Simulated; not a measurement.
**H6O2SiSn: single points with varied inputs**

Aim: run H6O2SiSn under a spread of inputs, and see what each costs and gives.

Method: the settings change from run to run; program: unnamed code, Gaussian basis.

**1. The molecule**

The geometry comes from an earlier relaxation with PBE0-D4 in a triple-zeta def2 set; it is a stationary point, not always the lowest conformer. Sn takes a core potential in def2 sets; no spin-orbit term is included.

SMILES `O[SiH2][O][SnH3]`, 10 atoms, charge 0, spin multiplicity 1.

Atoms are counted from 1 here; the program's logs count them from 0.

Bond lengths: O1–Si2 1.648 Å, O1–H5 0.958 Å, Si2–O3 1.622 Å, Si2–H6 1.486 Å, Si2–H7 1.484 Å, O3–Sn4 1.968 Å, Sn4–H8 1.703 Å, Sn4–H9 1.700 Å, Sn4–H10 1.704 Å. Angles: Si2–O1–H5 117.3°, O1–Si2–O3 112.8°, O1–Si2–H6 110.3°, O1–Si2–H7 103.7°, O3–Si2–H6 107.0°, O3–Si2–H7 111.2°, H6–Si2–H7 111.8°, Si2–O3–Sn4 132.8°, O3–Sn4–H8 106.3°, O3–Sn4–H9 103.9°, O3–Sn4–H10 107.2°, H8–Sn4–H9 112.8°, H8–Sn4–H10 112.8°, H9–Sn4–H10 113.2°.

Geometry (Å):

```xyz
10
charge 0, multiplicity 1
O    -0.5172    0.8162   -1.8787
Si   -0.4843    1.3221   -0.3102
O    -0.4370    0.0924    0.7461
Sn    0.7493   -1.4677    0.9288
H    -1.3365    0.4393   -2.2023
H    -1.7012    2.1159    0.0007
H     0.7472    2.1459   -0.2313
H     0.0977   -2.6823   -0.0713
H     0.6595   -1.8573    2.5813
H     2.3058   -0.9757    0.4398
```

**2. B97/def2-mTZVPP**

This run has unrestricted orbitals, atoms shaken by 0.15 Å, high accuracy.

File in.yaml:

```yaml
crystal:
  periodic: [false, false, false]
  atoms:
    - {symbol: O, position_ang: [-0.369119, 0.880668, -1.942224]}
    - {symbol: Si, position_ang: [-0.571667, 1.247378, -0.143561]}
    - {symbol: O, position_ang: [-0.757796, 0.132375, 0.703108]}
    - {symbol: Sn, position_ang: [0.742306, -1.438434, 0.950118]}
    - {symbol: H, position_ang: [-1.101545, 0.639496, -2.313686]}
    - {symbol: H, position_ang: [-1.793240, 2.119509, -0.040480]}
    - {symbol: H, position_ang: [0.883455, 2.113787, -0.106691]}
    - {symbol: H, position_ang: [0.117138, -2.501157, 0.091425]}
    - {symbol: H, position_ang: [0.647801, -2.029336, 2.703160]}
    - {symbol: H, position_ang: [2.124964, -0.949730, 0.694335]}
basis:
  gaussian: {orbitals: def2-mTZVPP}
magnetization: {spin_polarized: true, initial_magnetization: 0}
hamiltonian: {xc: {name: B97}}
accuracy: high
output: {forces: true}
```

Run with:

```bash
> dft run in.yaml --threads 4 --pin off --events-out ev --progress --plain --max-ram 10444MiB
```

Standard output, cut to the lines that bear on the results:

```text
Functional definition: B97
  name "B97"
  cite "Becke, J. Chem. Phys. 107, 8554 (1997) doi:10.1063/1.475007"
[...]
      + integral(e_c_pw_opposite_spin*poly(b97_u_opposite, cos0, cos1, cos2))
2964 factors; integrals over basis functions are off by at most 1.9e-8 eV
[...]
mean field -17899.59833818 eV, -657.7981061445 hartree, gradient 3.9e-8 eV, S^2 0.000000; 0 other end points of the search recorded, 0 dependent functions left out
[...]
reference -17899.59834159 eV, -657.7981062699 hartree; 29, 29 occupied and 112, 112 virtual orbitals, 2964 factors
Total energy: -17899.59834159 eV, -657.7981062699 hartree
Atom 0 at    -0.369119     0.880668    -1.942224 Å, force     6.591799     2.562204     6.239395 eV/Å
Atom 1 at    -0.571667     1.247378    -0.143561 Å, force     3.114223    11.562578   -10.812891 eV/Å
Atom 2 at    -0.757796     0.132375     0.703108 Å, force     0.275078   -11.565023     8.069987 eV/Å
Atom 3 at     0.742306    -1.438434     0.950118 Å, force    -3.746975     1.311929     4.601318 eV/Å
Atom 4 at    -1.101545     0.639496    -2.313686 Å, force    -7.006811    -2.329574    -3.606122 eV/Å
Atom 5 at    -1.793240     2.119509    -0.040480 Å, force     0.352098     0.026489    -0.034404 eV/Å
Atom 6 at     0.883455     2.113787    -0.106691 Å, force    -1.972099    -1.202675     0.386572 eV/Å
Atom 7 at     0.117138    -2.501157     0.091425 Å, force    -1.734705    -2.923604    -2.551933 eV/Å
Atom 8 at     0.647801    -2.029336     2.703160 Å, force    -0.056226     0.702900    -1.354392 eV/Å
Atom 9 at     2.124964    -0.949730     0.694335 Å, force     4.183617     1.854775    -0.937530 eV/Å
Dipole moment:     0.244186    -0.746737     0.346723 e Å
```

It took 33 s on 4 threads of Arm Neoverse V1, shared host; peak memory 1.5 GiB.

Largest force 16.134 eV/Å, dipole 4.12 D, ⟨S²⟩ 0.000.

**3. r2SCAN/ANO-RCC-VTZP**

This run has finite nuclei, relativity set to scalar.

File in.yaml:

```yaml
crystal:
  periodic: [false, false, false]
  atoms:
    - {symbol: O, position_ang: [-0.517217, 0.816211, -1.878692]}
    - {symbol: Si, position_ang: [-0.484256, 1.322051, -0.310181]}
    - {symbol: O, position_ang: [-0.437013, 0.092389, 0.746116]}
    - {symbol: Sn, position_ang: [0.749279, -1.467661, 0.928844]}
    - {symbol: H, position_ang: [-1.336452, 0.439292, -2.202306]}
    - {symbol: H, position_ang: [-1.701250, 2.115865, 0.000653]}
    - {symbol: H, position_ang: [0.747208, 2.145947, -0.231285]}
    - {symbol: H, position_ang: [0.097669, -2.682264, -0.071318]}
    - {symbol: H, position_ang: [0.659478, -1.857252, 2.581337]}
    - {symbol: H, position_ang: [2.305752, -0.975677, 0.439831]}
basis:
  gaussian: {orbitals: ANO-RCC-VTZP, nuclear_model: gaussian}
hamiltonian: {xc: {name: r2SCAN}, pseudopotentials: {relativity: scalar}}
output: {forces: true}
```

Same command.

Standard output, cut to the lines that bear on the results:

```text
Functional definition: r2SCAN
  name "r2SCAN"
  cite "Furness, Kaplan, Ning, Perdew & Sun, J. Phys. Chem. Lett. 11, 8208 (2020) doi:10.1021/acs.jpclett.0c02405"
  cite "Furness, Kaplan, Ning, Perdew & Sun, J. Phys. Chem. Lett. 11, 9248 (2020) doi:10.1021/acs.jpclett.0c03077"
  parent r2scan
[...]
1769 factors; their error is unknown
[...]
mean field -180157.98254577 eV, -6620.6837430907 hartree, gradient 1.5e-5 eV, S^2 0.000000; 0 other end points of the search recorded, 0 dependent functions left out
[...]
reference -180157.98258030 eV, -6620.6837443596 hartree; 43, 43 occupied and 203, 203 virtual orbitals, 1769 factors
Total energy: -180157.98258030 eV, -6620.6837443596 hartree
Relativity: scalar
Atom 0 at    -0.517217     0.816211    -1.878692 Å, force     0.037397    -0.053722    -0.185728 eV/Å
Atom 1 at    -0.484256     1.322051    -0.310181 Å, force    -0.009836     0.292637     0.069946 eV/Å
Atom 2 at    -0.437013     0.092389     0.746116 Å, force    -0.076274    -0.073623     0.139081 eV/Å
Atom 3 at     0.749279    -1.467661     0.928844 Å, force     0.079874    -0.110096     0.019416 eV/Å
Atom 4 at    -1.336452     0.439292    -2.202306 Å, force    -0.037646    -0.019565    -0.022181 eV/Å
Atom 5 at    -1.701250     2.115865     0.000653 Å, force     0.029507    -0.020181    -0.003642 eV/Å
Atom 6 at     0.747208     2.145947    -0.231285 Å, force    -0.024992    -0.020662    -0.007029 eV/Å
Atom 7 at     0.097669    -2.682264    -0.071318 Å, force    -0.021454    -0.018129    -0.023172 eV/Å
Atom 8 at     0.659478    -1.857252     2.581337 Å, force    -0.009351     0.002673     0.026959 eV/Å
Atom 9 at     2.305752    -0.975677     0.439831 Å, force     0.032775     0.020667    -0.013650 eV/Å
Dipole moment:    -0.000889    -0.402143     0.048281 e Å
```

Wall time 15 s (4 threads of Arm Neoverse V1, shared host); peak memory 0.58 GiB.

Largest force 0.301 eV/Å, dipole 1.95 D.

**4. PBE-QIDH/STO-3G**

in.yaml: that of step 3 with these lines changed.

```diff
@@ -14,4 +14,4 @@
 basis:
-  gaussian: {orbitals: ANO-RCC-VTZP, nuclear_model: gaussian}
-hamiltonian: {xc: {name: r2SCAN}, pseudopotentials: {relativity: scalar}}
+  gaussian: {orbitals: STO-3G}
+hamiltonian: {xc: {name: PBE-QIDH}}
 output: {forces: true}
```

Launched as before.

Standard output, cut to the lines that bear on the results:

```text
Functional definition: PBE-QIDH
  name "PBE-QIDH"
  cite "Brémond, Sancho-García, Pérez-Jiménez & Adamo, J. Chem. Phys. 141, 031101 (2014) doi:10.1063/1.4890314"
  cite "Perdew, Burke & Ernzerhof, Phys. Rev. Lett. 77, 3865 (1996) doi:10.1103/PhysRevLett.77.3865"
[...]
685 factors; integrals over basis functions are off by at most 4.0e-5 eV
[...]
mean field -174215.21950635 eV, -6402.2912295412 hartree, gradient 7.7e-7 eV, S^2 0.000000; 0 other end points of the search recorded, 0 dependent functions left out
25 core orbitals not correlated: weight in the atoms' cores, before any rotation towards them, 1.000 or more for the frozen orbitals, at most 0.000 for the correlated occupied ones
reference -174215.21951365 eV, -6402.2912298096 hartree; 18, 18 occupied and 9, 9 virtual orbitals, 685 factors
second order -4.84287195 eV of doubles, -0.00000000 eV of singles
[...]
Atom 0 at    -0.517217     0.816211    -1.878692 Å, force     2.775426     0.684731    -0.639201 eV/Å
Atom 1 at    -0.484256     1.322051    -0.310181 Å, force    -0.119290     1.391752     0.432306 eV/Å
Atom 2 at    -0.437013     0.092389     0.746116 Å, force     0.274217    -1.537864     1.015677 eV/Å
Atom 3 at     0.749279    -1.467661     0.928844 Å, force    -0.394103     0.926212    -0.412287 eV/Å
Atom 4 at    -1.336452     0.439292    -2.202306 Å, force    -2.284152    -0.796166    -0.119934 eV/Å
Atom 5 at    -1.701250     2.115865     0.000653 Å, force     0.953522    -0.509966    -0.105780 eV/Å
Atom 6 at     0.747208     2.145947    -0.231285 Å, force    -0.957964    -0.470340    -0.134042 eV/Å
Atom 7 at     0.097669    -2.682264    -0.071318 Å, force     0.538652     0.671391     0.691031 eV/Å
Atom 8 at     0.659478    -1.857252     2.581337 Å, force     0.122447     0.164021    -1.089684 eV/Å
Atom 9 at     2.305752    -0.975677     0.439831 Å, force    -0.908756    -0.523772     0.361914 eV/Å
Dipole moment:    -0.033708    -0.256970     0.090941 e Å
```

Run time: 2.1 s. Hardware: 4 threads of Arm Neoverse V1, shared host.

Largest force 2.929 eV/Å, dipole 1.32 D.

**5. B3LYP/def2-TZVP**

in.yaml: that of step 4 with these lines changed.

```diff
@@ -14,4 +14,3 @@
 basis:
-  gaussian: {orbitals: STO-3G}
-hamiltonian: {xc: {name: PBE-QIDH}}
-output: {forces: true}
+  gaussian: {orbitals: def2-TZVP}
+hamiltonian: {xc: {name: B3LYP}}
```

Same command.

Standard output, cut to the lines that bear on the results:

```text
Functional definition: B3LYP
  name "B3LYP"
  cite "Stephens, Devlin, Chabalowski & Frisch, J. Phys. Chem. 98, 11623 (1994) doi:10.1021/j100096a001"
  cite "Becke, Phys. Rev. A 38, 3098 (1988) doi:10.1103/PhysRevA.38.3098"
  cite "Lee, Yang & Parr, Phys. Rev. B 37, 785 (1988) doi:10.1103/PhysRevB.37.785"
  cite "Vosko, Wilk & Nusair, Can. J. Phys. 58, 1200 (1980) doi:10.1139/p80-159"
[...]
1259 factors; their error is unknown
[...]
mean field -17908.22699042 eV, -658.1152032658 hartree, gradient 1.7e-5 eV, S^2 0.000000; 0 other end points of the search recorded, 0 dependent functions left out
reference -17908.22729860 eV, -658.1152145910 hartree; 29, 29 occupied and 156, 156 virtual orbitals, 1259 factors
Total energy: -17908.22729860 eV, -658.1152145910 hartree
```

It took 2 s on 4 threads of Arm Neoverse V1, shared host.

**6. RPA/x2c-TZVPPall**

Options: a point charge of 0.50 e beside it.

in.yaml: that of step 5 with these lines changed.

```diff
@@ -14,3 +14,4 @@
 basis:
-  gaussian: {orbitals: def2-TZVP}
-hamiltonian: {xc: {name: B3LYP}}
+  gaussian: {orbitals: x2c-TZVPPall, point_charges: [{charge: 0.50, position_ang: [6.460, -0.434, -0.136]}]}
+hamiltonian: {xc: {name: HF}}
+correlation: {method: rpa}
```

Launched as before.

Standard output:

```text
Functional definition: HF
  name "HF"
  cite "Fock, Z. Phys. 61, 126 (1930) doi:10.1007/BF01340294"
  parent pbe
  exchange = exact_x
  correlation = 0
1671 factors; integrals over basis functions are off by at most 1.1e-3 eV
mean field evaluation 1: about -180051.1143 eV, gradient 5.1e1 eV
mean field evaluation 2: about -180051.2514 eV, gradient 5.1e1 eV
mean field evaluation 4: about -180056.0601 eV, gradient 3.8e0 eV
mean field evaluation 8: about -180056.1141 eV, gradient 2.6e-1 eV
mean field evaluation 16: about -180056.1147 eV, gradient 1.7e-6 eV
mean field -180056.11474223 eV, -6616.9401703590 hartree, gradient 1.7e-6 eV, S^2 0.000000; 0 other end points of the search recorded, 0 dependent functions left out
25 core orbitals not correlated: weight in the atoms' cores, before any rotation towards them, 1.000 or more for the frozen orbitals, at most 0.000 for the correlated occupied ones
reference -180056.11474223 eV, -6616.9401703590 hartree; 18, 18 occupied and 205, 205 virtual orbitals, 1671 factors
Total energy: -180085.93317899 eV, -6618.0359776981 hartree
Relativity: scalar
```

Wall time 7.5 s (4 threads of Arm Neoverse V1, shared host); peak memory 0.7 GiB.

**7. SPW92/def2-TZVPP**

This run has multiplicity 3, restricted open-shell orbitals.

in.yaml: that of step 6 with these lines changed.

```diff
@@ -14,4 +14,5 @@
 basis:
-  gaussian: {orbitals: x2c-TZVPPall, point_charges: [{charge: 0.50, position_ang: [6.460, -0.434, -0.136]}]}
-hamiltonian: {xc: {name: HF}}
-correlation: {method: rpa}
+  gaussian: {orbitals: def2-TZVPP}
+magnetization: {spin_polarized: false, initial_magnetization: 2}
+hamiltonian: {xc: {name: SPW92}}
+output: {forces: true}
```

Same command.

Standard output, cut to the lines that bear on the results:

```text
Functional definition: SPW92
  name "SPW92"
  cite "Dirac, Proc. Camb. Phil. Soc. 26, 376 (1930) doi:10.1017/S0305004100016108"
  cite "Slater, Phys. Rev. 81, 385 (1951) doi:10.1103/PhysRev.81.385"
  cite "Perdew & Wang, Phys. Rev. B 45, 13244 (1992) doi:10.1103/PhysRevB.45.13244"
[...]
1332 factors; their error is unknown
[...]
mean field -17828.68752772 eV, -655.1921819253 hartree, gradient 7.5e-6 eV, S^2 2.000000; 10 other end points of the search recorded, 0 dependent functions left out
[...]
reference -17828.68757973 eV, -655.1921838367 hartree; 30, 28 occupied and 208, 210 virtual orbitals, 1332 factors
Total energy: -17828.68757973 eV, -655.1921838367 hartree
Atom 0 at    -0.517217     0.816211    -1.878692 Å, force     0.476956     0.663242     0.355124 eV/Å
Atom 1 at    -0.484256     1.322051    -0.310181 Å, force    -0.406991    -0.455554    -1.045223 eV/Å
Atom 2 at    -0.437013     0.092389     0.746116 Å, force    -1.402424     2.242447     0.402586 eV/Å
Atom 3 at     0.749279    -1.467661     0.928844 Å, force     1.194422    -1.786828     0.839828 eV/Å
Atom 4 at    -1.336452     0.439292    -2.202306 Å, force    -0.503288    -0.386684    -0.218726 eV/Å
Atom 5 at    -1.701250     2.115865     0.000653 Å, force    -0.203357     0.390161    -0.028622 eV/Å
Atom 6 at     0.747208     2.145947    -0.231285 Å, force     0.242949     0.277397     0.265337 eV/Å
Atom 7 at     0.097669    -2.682264    -0.071318 Å, force     0.235808    -0.473285    -0.206420 eV/Å
Atom 8 at     0.659478    -1.857252     2.581337 Å, force     0.016359    -0.211174    -0.041663 eV/Å
Atom 9 at     2.305752    -0.975677     0.439831 Å, force     0.349566    -0.259723    -0.322222 eV/Å
Dipole moment:    -0.315729     0.320059    -0.271741 e Å
```

Wall time 15 s (4 threads of Arm Neoverse V1, shared host); peak memory 0.71 GiB.

Largest force 2.675 eV/Å, dipole 2.52 D.

**8. r2SCAN50/def2-SVP**

Set apart from the defaults: D4 dispersion.

in.yaml: that of step 7 with these lines changed.

```diff
@@ -14,5 +14,3 @@
 basis:
-  gaussian: {orbitals: def2-TZVPP}
-magnetization: {spin_polarized: false, initial_magnetization: 2}
-hamiltonian: {xc: {name: SPW92}}
-output: {forces: true}
+  gaussian: {orbitals: def2-SVP}
+hamiltonian: {xc: {name: r2SCAN50}, dispersion: d4}
```

Launched as before.

Standard output, cut to the lines that bear on the results:

```text
Functional definition: r2SCAN50
  name "r2SCAN50"
  cite "Bursch, Neugebauer, Ehlert & Grimme, J. Chem. Phys. 156, 134105 (2022) doi:10.1063/5.0086040"
  cite "Furness, Kaplan, Ning, Perdew & Sun, J. Phys. Chem. Lett. 11, 8208 (2020) doi:10.1021/acs.jpclett.0c02405"
  cite "Furness, Kaplan, Ning, Perdew & Sun, J. Phys. Chem. Lett. 11, 9248 (2020) doi:10.1021/acs.jpclett.0c03077"
  parent r2scan
[...]
1070 factors; integrals over basis functions are off by at most 1.1e-3 eV
[...]
mean field -17893.49911469 eV, -657.5739638154 hartree, gradient 4.4e-5 eV, S^2 0.000000; 0 other end points of the search recorded, 0 dependent functions left out
reference -17893.49912244 eV, -657.5739641005 hartree; 29, 29 occupied and 73, 73 virtual orbitals, 1070 factors
Total energy: -17893.56862830 eV, -657.5765183937 hartree
```

Run time: 2.5 s. Hardware: 4 threads of Arm Neoverse V1, shared host.

**9. The runs in one table**

| level | charge | multiplicity | geometry | functions | energy (eV) | time |
| --- | --- | --- | --- | --- | --- | --- |
| B97/def2-mTZVPP | 0 | 1 | shaken | 141 | -17899.598 | 33 s |
| r2SCAN/ANO-RCC-VTZP | 0 | 1 | relaxed | 246 | -180157.983 | 15 s |
| PBE-QIDH/STO-3G | 0 | 1 | relaxed | 52 | -174216.834 | 2.1 s |
| B3LYP/def2-TZVP | 0 | 1 | relaxed | 185 | -17908.227 | 2 s |
| RPA/x2c-TZVPPall | 0 | 1 | relaxed, point charge | 248 | -180085.933 | 7.5 s |
| SPW92/def2-TZVPP | 0 | 3 | relaxed | 238 | -17828.688 | 15 s |
| r2SCAN50/def2-SVP | 0 | 1 | relaxed | 102 | -17893.569 | 2.5 s |

**10. Results**

| quantity | value |
| --- | --- |
| runs | 7 |
| quickest | B3LYP/def2-TZVP, 2 s |
| slowest | B97/def2-mTZVPP, 33 s |
| spread of total energies, same state and geometry | 162264.4 eV |
| dipole, same state and geometry | 1.32 to 1.95 D |

What this shows: Run time spans a factor of 16, from B3LYP/def2-TZVP to B97/def2-mTZVPP. The jobs differ in tasks and options as well as level. The totals spread over 162264 eV; they can't be compared across methods or bases. Some of these runs are scalar-relativistic and others not, which shifts the totals of all-electron atoms past neon by several eV an atom and more; core potentials, where a basis has them, take the core out of the total altogether. At the PBE0-D4/def2-TZVP geometry and in the same state, the sound runs without point charges leave forces up to 2.93 eV/Å (PBE-QIDH/STO-3G), against 16.1 eV/Å where the atoms were moved.
